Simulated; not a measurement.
# RbVF3: magnetic order and moments, part 3 of 3

Aim, for RbVF3: find which magnetic order is lowest.

DFT PBE, scalar-relativistic, plane waves, PAW.

### Step 5. Relaxing from the start: antiferromagnetic, doubled cell, propagation vector (1/2, 1/2, 1/2)

File input.yaml:

```yaml
crystal:
  lattice:
    - [4.182, 0.0, 4.182]
    - [0.0, 4.182, 4.182]
    - [0.0, 0.0, 8.364]
  atoms:
    - { symbol: Rb, position: [0.0, 0.0, 0.0] }
    - { symbol: V, position: [0.5, 0.5, 0.75], spin: 2.0 }
    - { symbol: F, position: [0.5, 0.5, 0.5] }
    - { symbol: F, position: [0.0, 0.5, 0.0] }
    - { symbol: F, position: [0.5, 0.0, 0.0] }
    - { symbol: Rb, position: [0.0, 0.0, 0.5] }
    - { symbol: V, position: [0.5, 0.5, 0.25], spin: -2.0 }
    - { symbol: F, position: [0.5, 0.5, 0.0] }
    - { symbol: F, position: [0.0, 0.5, 0.5] }
    - { symbol: F, position: [0.5, 0.0, 0.5] }
basis:
  ecutwfc: 420
kpoints:
  mp_grid: { grid: [8, 8, 4] }
hamiltonian:
  xc: pbe
scf:
  occupations: { method: gaussian, width: 0.02 }
output:
  forces: true
  stress: true
  eigenvalues: true
  populations: true
  write_density: true
  write_potential: true
  elf: true
  volumetric_format: npy
magnetization:
  spin_polarized: true
relax:
  adjacent_minimum: "off"
  f_tol: 0.01
  max_steps: 60
  cell: { stress_tol: 0.05 }
```

The run is started by

```
$ dft run input.yaml --threads 1 --pin off --max-ram 2560MiB --backend cpu --events-out ev --progress --plain --runs-dir out
```

Log:

```text
Warning: RAYON_NUM_THREADS=1 ignored (pool sized by the plan → 1); use --threads N
Engine: dft, aarch64-unknown-linux-gnu
Pseudopotentials: kind: paw
Pseudopotential: Rb, paw, valence charge 9, recommended cutoff 420 eV (normal), Rb.paw
Pseudopotential: V, paw, valence charge 13, recommended cutoff 420 eV (normal), V.paw
Pseudopotential: F, paw, valence charge 7, recommended cutoff 420 eV (normal), F.paw
Functional definition: PBE
  parameter kappa = 0.804
  parameter beta = 0.06672455060314922
  exchange = pbe_x(kappa = kappa, mu = beta*pi^2/3)
  correlation = pbe_c(beta = beta)
Crystal: 10 atoms, lattice volume = 146.279 Å³
Basis set: ecut = 420 eV, 2837 PW (Γ), exchange–correlation on 80×80×120 points (8 copies of the dense FFT grid, shifted against one another)
Bands: 55, of which v1, the nominal top of the filled ones, is band 43 counted from 1 (42 counted from 0)
Symmetry: 48 space group operations
Space group: Fm-3m (ITA 225), of the structure as read, at distance tolerance 5.3e-5 Å
Magnetic group: BNS 225.121 (UNI 1623), of the structure as read, at distance tolerance 5.3e-5 Å
k-points: 19 of 256
Non-local potential: Rb, projectors of the file, l = 0: 3, l = 1: 2, l = 2: 2
Non-local potential: V, projectors of the file, l = 0: 3, l = 1: 2, l = 2: 3, l = 3: 1
Non-local potential: F, projectors of the file, l = 0: 2, l = 1: 2, l = 2: 1
PAW form: soft (Blöchl's): semilocal exchange-correlation on the pseudo side does not see the compensation charge
PAW one-centre angular grid: Rb, 110 points (default); XC on 64 Gauss nodes
PAW one-centre angular grid: V, 590 points (default); XC on 64 Gauss nodes
PAW one-centre angular grid: F, 110 points (default); XC on 64 Gauss nodes
Initial density: superposition of atomic densities (chi_scale 0.1, normalization cell, long waves kept (reshape's long-wave potential 0.00 eV rms))
Starting moments: Σ|m| = 4 μB on 2 of 10 sites
Starting magnetic order: antiferromagnet; a translation exchanges its spin sublattices: spin-degenerate at every k-point
Initial wavefunctions: pseudopotential atomic-orbital guess
Functional: x = pbe(κ = 0.804, μ = 0.2195149727645171), c = pbe(β = 0.06672455060314922)
SCF iter   1: F=—  HF=-17227.761538 eV  |F-HF|=—  |Δ(HF+E_count)|=         —  Δρ=1.12e-1 (↑1.12e-1 ↓1.12e-1)  dr2=5.90e1  dr2_m=1.92e0  M=0.000 μB ∫|m|=5.223 μB  β_m=0.30  ethr=3.10e-3  ⟨swp⟩=6.2  Hψ=3906  notcnv=0  defer=1
Mixer restart at iter 1: flushing history
preconditioner: auto → Resta (q_TF=auto, 2.497 Å⁻¹)  ε∞=5.6  [insulator: Δε(μ)=0.467 eV  Ē_g=11.654 eV  σ=0.020 eV  W_gap=1.00  n_scr=50 (ndim 8)  ℏωp=24.9 eV  f_vac=0.000  D(μ)=0.00/eV (n_scr^D=0)  ε∞_Penn≈5.6]
spin=Collinear: Resta preconditioning applied to the charge; magnetization (m = ρ↑ − ρ↓) channel mixes plain (no charge-response kernel on spin).
SCF iter   2: F=—  HF=-17220.275689 eV  |F-HF|=—  |Δ(HF+E_count)|=    7.49e0  Δρ=4.36e-2 (↑4.36e-2 ↓4.36e-2)  dr2=8.21e0  dr2_m=9.60e-1  M=0.000 μB ∫|m|=5.520 μB  β_m=0.38  ethr=3.10e-3  ⟨swp⟩=3.9  Hψ=2348  notcnv=0  defer=88
SCF iter   3: F=—  HF=-17219.392795 eV  |F-HF|=—  |Δ(HF+E_count)|=   8.83e-1  Δρ=1.98e-2 (↑1.98e-2 ↓1.98e-2)  dr2=1.42e0  dr2_m=2.31e-1  M=0.000 μB ∫|m|=5.709 μB  β_m=0.61  ethr=3.10e-3  ⟨swp⟩=3.0  Hψ=2252  notcnv=0  defer=87
SCF iter   4: F=—  HF=-17219.231706 eV  |F-HF|=—  |Δ(HF+E_count)|=   1.61e-1  Δρ=5.24e-3 (↑5.24e-3 ↓5.24e-3)  dr2=1.03e-1  dr2_m=1.46e-3  M=0.000 μB ∫|m|=5.856 μB  β_m=0.80  ethr=1.65e-3  ⟨swp⟩=3.2  Hψ=2147  notcnv=0  defer=85
SCF iter   5: F=—  HF=-17219.267470 eV  |F-HF|=—  |Δ(HF+E_count)|=         —  Δρ=1.06e-3 (↑1.06e-3 ↓1.06e-3)  dr2=5.26e-3  dr2_m=2.62e-4  M=0.000 μB ∫|m|=5.879 μB  β_m=0.80  ethr=1.19e-4  ⟨swp⟩=3.0  Hψ=1804  notcnv=0  defer=85
Mixer restart at iter 5: flushing history
SCF iter   6: F=—  HF=-17219.269717 eV  |F-HF|=—  |Δ(HF+E_count)|=   2.25e-3  Δρ=5.38e-4 (↑5.38e-4 ↓5.38e-4)  dr2=1.24e-3  dr2_m=9.83e-5  M=0.000 μB ∫|m|=5.883 μB  β_m=0.90  ethr=6.12e-6  ⟨swp⟩=2.9  Hψ=1977  notcnv=0  defer=85
SCF iter   7: F=—  HF=-17219.270717 eV  |F-HF|=—  |Δ(HF+E_count)|=   1.00e-3  Δρ=3.56e-4 (↑3.56e-4 ↓3.56e-4)  dr2=4.39e-4  dr2_m=2.15e-5  M=0.000 μB ∫|m|=5.883 μB  β_m=0.79  ethr=1.44e-6  ⟨swp⟩=2.0  Hψ=1980  notcnv=0  defer=85
SCF iter   8: F=—  HF=-17219.270705 eV  |F-HF|=—  |Δ(HF+E_count)|=   1.19e-5  Δρ=7.07e-5 (↑7.07e-5 ↓7.07e-5)  dr2=1.46e-5  dr2_m=1.95e-6  M=0.000 μB ∫|m|=5.884 μB  β_m=0.83  ethr=5.10e-7  ⟨swp⟩=2.0  Hψ=1959  notcnv=0  defer=85
SCF iter   9: F=—  HF=-17219.271186 eV  |F-HF|=—  |Δ(HF+E_count)|=   4.81e-4  Δρ=4.09e-5 (↑4.09e-5 ↓4.09e-5)  dr2=5.40e-6  dr2_m=8.94e-8  M=0.000 μB ∫|m|=5.884 μB  β_m=0.77  ethr=1.70e-8  ⟨swp⟩=2.0  Hψ=1767  notcnv=0  defer=85
SCF iter  10: F=—  HF=-17219.271187 eV  |F-HF|=—  |Δ(HF+E_count)|=   1.07e-6  Δρ=1.06e-5 (↑1.06e-5 ↓1.06e-5)  dr2=3.99e-7  dr2_m=1.85e-8  M=0.000 μB ∫|m|=5.884 μB  β_m=0.88  ethr=6.28e-9  ⟨swp⟩=2.5  Hψ=1548  notcnv=0  defer=85
SCF iter  11: F=—  HF=-17219.271188 eV  |F-HF|=—  |Δ(HF+E_count)|=   2.65e-7  Δρ=1.29e-6 (↑1.29e-6 ↓1.29e-6)  dr2=7.19e-9  dr2_m=1.72e-11  M=0.000 μB ∫|m|=5.884 μB  β_m=0.94  ethr=4.64e-10  ⟨swp⟩=2.0  Hψ=1563  notcnv=0  defer=85
SCF iter  12: F=-17219.271188 eV  HF=-17219.271188 eV  |F-HF|=1.09e-9  |Δ(HF+E_count)|=   1.84e-8  Δρ=3.22e-7 (↑3.22e-7 ↓3.22e-7)  dr2=6.16e-10  dr2_m=7.41e-12  M=0.000 μB ∫|m|=5.884 μB  ethr=8.36e-12  ⟨swp⟩=13.8  Hψ=7142  notcnv=0
SCF 1 converged in 12 iterations: F = -17219.271188 eV  dr2 = 6.16e-10
relax step   1: F+E_penalty+E_count = -17219.27118770 eV  Δ(F+E_penalty+E_count) = +0.000e0 eV  max|allowed force component| = 2.146e-28 eV/Å  Δτ_max = 0.0000 Å  P = +2.103 GPa  Ω = 146.279 Å³  (12 SCF iters, dr2 threshold 1.00e-7 eV, accepted)
[... 16 lines left out ...]
relax step   2: F+E_penalty+E_count = -17219.28597701 eV  Δ(F+E_penalty+E_count) = -1.479e-2 eV  max|allowed force component| = 5.016e-29 eV/Å  Δτ_max = 0.0000 Å  P = +0.538 GPa  Ω = 149.168 Å³  energy of the carried Pulay correction = -8.816e-3 eV  (7 SCF iters, dr2 threshold 1.00e-6 eV, accepted)
[... 11 lines left out ...]
relax step   3: F+E_penalty+E_count = -17219.28466338 eV  Δ(F+E_penalty+E_count) = +1.314e-3 eV  max|allowed force component| = 8.178e-29 eV/Å  Δτ_max = 0.0000 Å  P = +0.017 GPa  Ω = 150.186 Å³  energy of the carried Pulay correction = -1.188e-2 eV  (6 SCF iters, dr2 threshold 7.23e-7 eV, accepted)
[... 14 lines left out ...]
relax step   4: F+E_penalty+E_count = -17219.29887590 eV  Δ(F+E_penalty+E_count) = -1.421e-2 eV  max|allowed force component| = 1.191e-28 eV/Å  Δτ_max = 0.0000 Å  P = +0.213 GPa  Ω = 150.186 Å³  stress off target by 2.13e-1 GPa  SCF on the basis re-selected at this cell (its energy is not comparable with the rows above)  (9 SCF iters)
[... 12 lines left out ...]
relax step   5: F+E_penalty+E_count = -17219.29789803 eV  Δ(F+E_penalty+E_count) = +9.779e-4 eV  max|allowed force component| = 9.070e-30 eV/Å  Δτ_max = 0.0000 Å  P = +0.018 GPa  Ω = 150.605 Å³  energy of the carried Pulay correction = -1.279e-3 eV  (6 SCF iters, dr2 threshold 1.13e-7 eV, accepted)
[... 11 lines left out ...]
relax step   6: F+E_penalty+E_count = -17219.29949886 eV  Δ(F+E_penalty+E_count) = -1.601e-3 eV  max|allowed force component| = 1.234e-29 eV/Å  Δτ_max = 0.0000 Å  P = +0.026 GPa  Ω = 150.605 Å³  stress off target by 2.64e-2 GPa  SCF on the basis re-selected at this cell (its energy is not comparable with the rows above)  (6 SCF iters)
basis re-selected at this cell: Δ(F+E_penalty+E_count) = -1.601e-3 eV, ΔP = +0.009 GPa vs the last step (what re-selecting the basis moved, of the pressure what is left beyond the Pulay correction that the steps carried, after the strain that the cell walked since its last selection, with what the two solves' SCF thresholds leave and, on support functions, any second-order correction that the steps lacked; it is no measure of the basis error at this ecutwfc). This SCF's stress stands 2.64e-2 GPa from its target on what of the cell is left free (relax.cell.stress_tol is 5.00e-2 GPa) and its largest allowed force component is 1.23e-29 eV/Å (relax.f_tol is 1.00e-2 eV/Å): within both
SCF converged after 6 iterations
Magnetization: 0.0000 μB (43.0000 up, 43.0000 down)
Absolute magnetization: 5.8988 μB (∫|ρ↑−ρ↓|, with the PAW one-centre terms)
Spin contamination: 2.9313 ħ² per cell (⟨S²⟩ above its minimum at these occupations)
Per-site moments (μB) at R_I (Å): [(-1.1516029970567055e-16, 1.2317210212255436), (2.2309821200483664, 0.8709582866386011), (-1.792621388574881e-17, 0.8709582866386011), (4.233736170704818e-18, 0.8709582866386016), (-9.111494331567635e-18, 0.8709582866386016), (1.1516029970567048e-16, 1.2317210212255436), (-2.230982120048367, 0.8709582866386014), (-3.1949722514469377e-18, 0.8709582866386014), (-4.233736170704782e-18, 0.8709582866386016), (9.111494331567627e-18, 0.8709582866386016)]
Free energy (F): -17219.299499 eV
Harris-Foulkes:  -17219.299499 eV  (|F-HF|=2.55e-11)
Internal energy: -17219.299499 eV  (E = F + TS)
E sigma→0 (E₀):  -17219.299499 eV
Fermi energy:    9.343854 eV
--- Per-component energies (eV) ---
  E_band       = -749.743621
  E_kinetic    = 2295.728413
  E_local      = -7455.136480  (includes V_loc(G=0)·N_el)
  E_nonlocal   = 711.748014
  E_hartree    = 2896.652018
  E_xc         = -999.396851
  E_vxc        = -1215.871068  (∫ρ·V_xc dr)
  E_paw        = -8674.572473  (= ΣΔE_a)
  E_vpaw       = -879.529218  (= ΣTr[D̂ρ^β])
  E_aug_tail   = 0.012613  (compensation charges beyond the density's cutoff)
  E_ewald      = -5994.334753
  E_smearing   = -0.000000  (= −TS)
  E_closure    = 0.000000  (closes the sum)
  Σ components = -17219.299499   (vs F -17219.299499, Δ=0.00e0)
--- Forces (eV/Å), atoms counted from 1 ---
  atom   1  Rb    -0.00000000     0.00000000     0.00000000
  atom   2  V      0.00000000    -0.00000000     0.00000000
  atom   3  F      0.00000000     0.00000000     0.00000000
  atom   4  F      0.00000000     0.00000000     0.00000000
  atom   5  F      0.00000000     0.00000000    -0.00000000
  atom   6  Rb     0.00000000    -0.00000000    -0.00000000
  atom   7  V      0.00000000     0.00000000     0.00000000
  atom   8  F      0.00000000    -0.00000000    -0.00000000
  atom   9  F     -0.00000000    -0.00000000    -0.00000000
  atom  10  F     -0.00000000    -0.00000000    -0.00000000
  max |Σ_I F_I| component: 8.84e-29 eV/Å
--- Stress (GPa, compression-positive) ---
        0.026444      -0.000000      -0.000000
       -0.000000       0.026444       0.000000
       -0.000000       0.000000       0.026444
  P = ⅓ Tr σ = 0.0264 GPa (0.264 kbar)
--- Band table (eV; the first three rows and the last of 38) ---
  k-point 0 ↑: bands = ["-56.2916", "-53.6877", "-30.2237", "-30.2237", "-30.2237", "-27.6588", "-27.6588", "-27.6588", "-18.9831", "-18.8794", "-16.4473", "-16.1793", "-16.1793", "-16.1289", "-16.1289", "-16.1289", "-3.3908", "-3.3908", "-3.3908", "-3.0838", "-3.0838", "-3.0838", "0.2155", "1.2429", "1.2429", "1.5432", "1.5432", "1.5432", "1.9552", "1.9552", "1.9552", "2.6707", "2.6707", "2.6707", "2.9314", "2.9314", "2.9314", "3.1608", "3.1608", "3.1608", "8.3122", "8.3122", "8.3122", "10.1888", "10.1888", "10.3248", "11.3836", "11.3836", "11.3836", "12.4350", "12.4350", "13.0952", "13.0952", "13.3189", "13.3189"]
[... 3 lines left out ...]
--- Relaxed structure (4 steps of the walk, 4 accepted, 2 SCFs on fresh bases) ---
  F+E_penalty+E_count = -17219.29949886 eV   max|allowed force component| = 1.234e-29 eV/Å   (the final SCF, on the basis selected at the relaxed cell)
  cell:  # Å, volume = 150.6053 Å³
    - [4.2228280564295835, 7.643058049343385e-35, 4.2228280564295835]
    - [-2.5476860164477963e-35, 4.2228280564295835, 4.2228280564295835]
    - [1.528611609868677e-34, -2.5476860164477946e-34, 8.445656112859167]
  atoms:
    - { symbol: Rb, position: [-9.2105688396901e-35, 1.2544602872607446e-35, 2.78475792263449e-35] }
    - { symbol: V, position: [0.5, 0.5, 0.75] }
    - { symbol: F, position: [0.5, 0.5, 0.5] }
    - { symbol: F, position: [-3.4170895903822208e-46, 0.5, 0.0] }
    - { symbol: F, position: [0.5, -5.294877789978034e-36, 0.0] }
    - { symbol: Rb, position: [-9.2105688396901e-35, 1.2544602872607446e-35, 0.5] }
    - { symbol: V, position: [0.5, 0.5, 0.25] }
    - { symbol: F, position: [0.5, 0.5, 0.0] }
    - { symbol: F, position: [-3.4170895903822208e-46, 0.5, 0.5] }
    - { symbol: F, position: [0.5, -5.294877789978034e-36, 0.5] }
--- Löwdin populations: 10 sites ---
  site symbol       q [e]    m [muB]
     0     Rb      8.1479     0.0000
     1      V     11.8657     2.8835
     2      F      7.6152     0.0000
     3      F      7.6152     0.0000
     4      F      7.6152     0.0000
     5     Rb      8.1479     0.0000
     6      V     11.8657    -2.8835
     7      F      7.6152     0.0000
     8      F      7.6152     0.0000
     9      F      7.6152     0.0000
  spilling = 0.003275 (of n_electrons = 86.000000)
```

Wall time 71 s (1 thread of Arm Neoverse V2, shared host); peak memory 0.61 GiB.

Relaxation path:

| step | energy from step 1 (eV/cell) | largest force component (eV/Å) | pressure (GPa) | volume (Å³) |
| --- | --- | --- | --- | --- |
| 1 | 0.0000 | 0.0000 | 2.10 | 146.28 |
| 2 | -0.0148 | 0.0000 | 0.54 | 149.17 |
| 3 | -0.0135 | 0.0000 | 0.02 | 150.19 |
| 4 | -0.0277 | 0.0000 | 0.21 | 150.19 |
| 5 | -0.0267 | 0.0000 | 0.02 | 150.61 |
| 6 | -0.0283 | 0.0000 | 0.03 | 150.61 |

Step 1 is the start. Steps 4, 6 each repeat the geometry before them on a plane-wave basis chosen anew, so the energy can jump there without any move.

|  | before | after | change |
| --- | --- | --- | --- |
| a (Å) | 5.914 | 5.972 | +1.0 % |
| b (Å) | 5.914 | 5.972 | +1.0 % |
| c (Å) | 8.364 | 8.446 | +1.0 % |
| volume (Å³/atom) | 14.63 | 15.06 | +3.0 % |
| shortest distance (Å) | 2.091 | 2.111 | +1.0 % |
| space group (0.01 Å) | Pm-3m | Pm-3m | same |

The run keeps the 48 symmetry operations of the start, so it could not have lowered the symmetry.

By site:

```
atom  moment in the atom's sphere (μB)  Löwdin electrons
 Rb1                              0.00              8.15
  V2                              2.23             11.87
  F3                              0.00              7.62
  F4                              0.00              7.62
  F5                              0.00              7.62
 Rb6                              0.00              8.15
  V7                             -2.23             11.87
  F8                              0.00              7.62
  F9                              0.00              7.62
 F10                              0.00              7.62
```

The Löwdin counts miss 0.28 of the 86 electrons, which the atomic orbitals do not span, so they are no charges.

Density in a lattice plane of the grid's cell (edges 5.97 and 8.45 Å, at 0.500 of the third edge), which holds V and F.

Ten even steps from '0' (0.01 e/Å³) to '9' (16.53 e/Å³):
```
3410000035100000
0110000001100000
0000001100000000
0000002641000000
0000001595100000
0000000046200000
0000000001100000
0000001100000011
3000001430000014
8300000383000003
3410000034100000
0110000001100000
0000001100000000
0000002640000000
0000001595100000
0000000146200000
0000000001100000
0000001100000011
3000001530000014
8400000484000004
```
Columns run along the first of these edges and rows up along the second, over one cell in 16 and 20 even steps from the bottom left corner. Atoms in the plane (fractional): V at (0.50, 0.75), F at (0.50, 0.50), F at (1.00, 1.00), V at (0.50, 0.25), F at (0.50, 1.00), F at (1.00, 0.50).

ELF in the same plane.

Ten even steps from ' ' (0.00) to '@' (0.81):
```
@@%%@@**..  ::%%@@%%@@##..  ==@@
%%@@@@##..::--..**@@@@@@++    --
::++##++..::##**..::++**==..    
    ....  ::##@@%%==......      
          ..**@@%%@@**..        
        ......==%%@@##::  ....  
::    ..++##**....####::..++##++
%%--    ++@@@@@@**  --::..##@@@@
@@@@==  ..##@@%%@@%%::  ..**@@%%
++%%%%::  ::%%%%++%%%%::  ::%%%%
@@%%@@**..  ::%%@@%%@@##..  ==@@
%%@@@@##..::--  **@@@@@@++    --
::++##++..::####....**##++..    
    ....  ::##@@%%==......      
          ..**@@%%@@**..        
        ......==%%@@##::  ....  
::    ..==**++::..**##::..++##++
%%--    ++@@@@@@**..--::..##@@@@
@@@@==  ..##@@%%@@%%::  ..**@@%%
==@@@@::  ::@@@@==@@@@::  ::@@@@
```
Columns run along the first of these edges and rows up along the second, over one cell in 16 and 20 even steps from the bottom left corner. Atoms in the plane (fractional): V at (0.50, 0.75), F at (0.50, 0.50), F at (1.00, 1.00), V at (0.50, 0.25), F at (0.50, 1.00), F at (1.00, 0.50).

Both are smooth fields of the valence electrons: close to the nuclei they are not physical.

Spin density (up less down) in a lattice plane of the grid's cell (edges 5.97 and 8.45 Å, at 0.500 of the third edge), which holds V and F.

Values in e/Å³, 12 rows by 8 columns:
```
 0.00  0.00  0.04  0.12  0.00 -0.01  0.00  0.00
 0.00  0.00  0.04  0.58  0.01  0.02  0.00  0.00
 0.00  0.00  0.02  0.52  3.45  0.53  0.02  0.00
 0.00  0.00  0.00  0.02  0.01  0.56  0.04  0.00
 0.00  0.00  0.00 -0.01  0.00  0.12  0.04  0.00
 0.00  0.00 -0.02  0.00  0.00  0.00  0.02  0.00
 0.00  0.00 -0.04 -0.12  0.00  0.01  0.00  0.00
 0.00  0.00 -0.04 -0.56 -0.01 -0.02  0.00  0.00
 0.00  0.00 -0.02 -0.53 -3.45 -0.52 -0.02  0.00
 0.00  0.00  0.00 -0.02 -0.01 -0.58 -0.04  0.00
 0.00  0.00  0.00  0.01  0.00 -0.12 -0.04  0.00
 0.00  0.00  0.02  0.00  0.00  0.00 -0.02  0.00
```
Columns run along the first of these edges and rows up along the second, over one cell in 8 and 12 even steps from the bottom left corner. Atoms in the plane (fractional): V at (0.50, 0.75), F at (0.50, 0.50), F at (1.00, 1.00), V at (0.50, 0.25), F at (0.50, 1.00), F at (1.00, 0.50).

The highest ELF values outside the cores: 0.82 in the shell around F, 0.6 Å from F.

Read-out: -1721.9299 eV/atom at zero smearing, volume 15.06 Å³/atom and a gap of 1.69 eV on the mesh. Site moments in spheres: V +2.23, V -2.23 μB; cell moment 0.00 μB.

### Step 6. Which state is lowest after relaxing

Each order was relaxed in cell and atoms. A propagation vector, in units of the reciprocal vectors, doubles the cell. Energies are extrapolated to zero smearing. Site moments are spin moments in atom-centred spheres that scale with the neighbour distance.

```
                                                              start                    ends  energy above the lowest (meV/atom)  site moments (μB)  gap on the mesh (eV)  volume (Å³/atom)  CPU time
antiferromagnetic, doubled cell, propagation vector (1/2, 1/2, 1/2)       antiferromagnetic                                0.00   V +2.23, V -2.23                  1.69             15.06      71 s
                                                      ferromagnetic           ferromagnetic                                11.1            V +2.26                  0.82             15.18      44 s
                                                            no spin  non-magnetic (imposed)                                 328               none                 metal             14.44      21 s
```

### Step 7. Summary of results

The summary covers parts 1 to 3.

| quantity | value |
| --- | --- |
| lowest state after relaxing | antiferromagnetic; moments V +2.23, V -2.23 μB; gap 1.69 eV |

**Reading.** Lowest after relaxing: the antiferromagnetic state (site moments V +2.23, V -2.23 μB); the best ferromagnetic state lies 11.1 meV/atom higher. Only the few starts in the table were relaxed. The magnetic cell is +4.3 % in volume against the non-magnetic one. Only these starts were tried, so a lower state is not ruled out. 
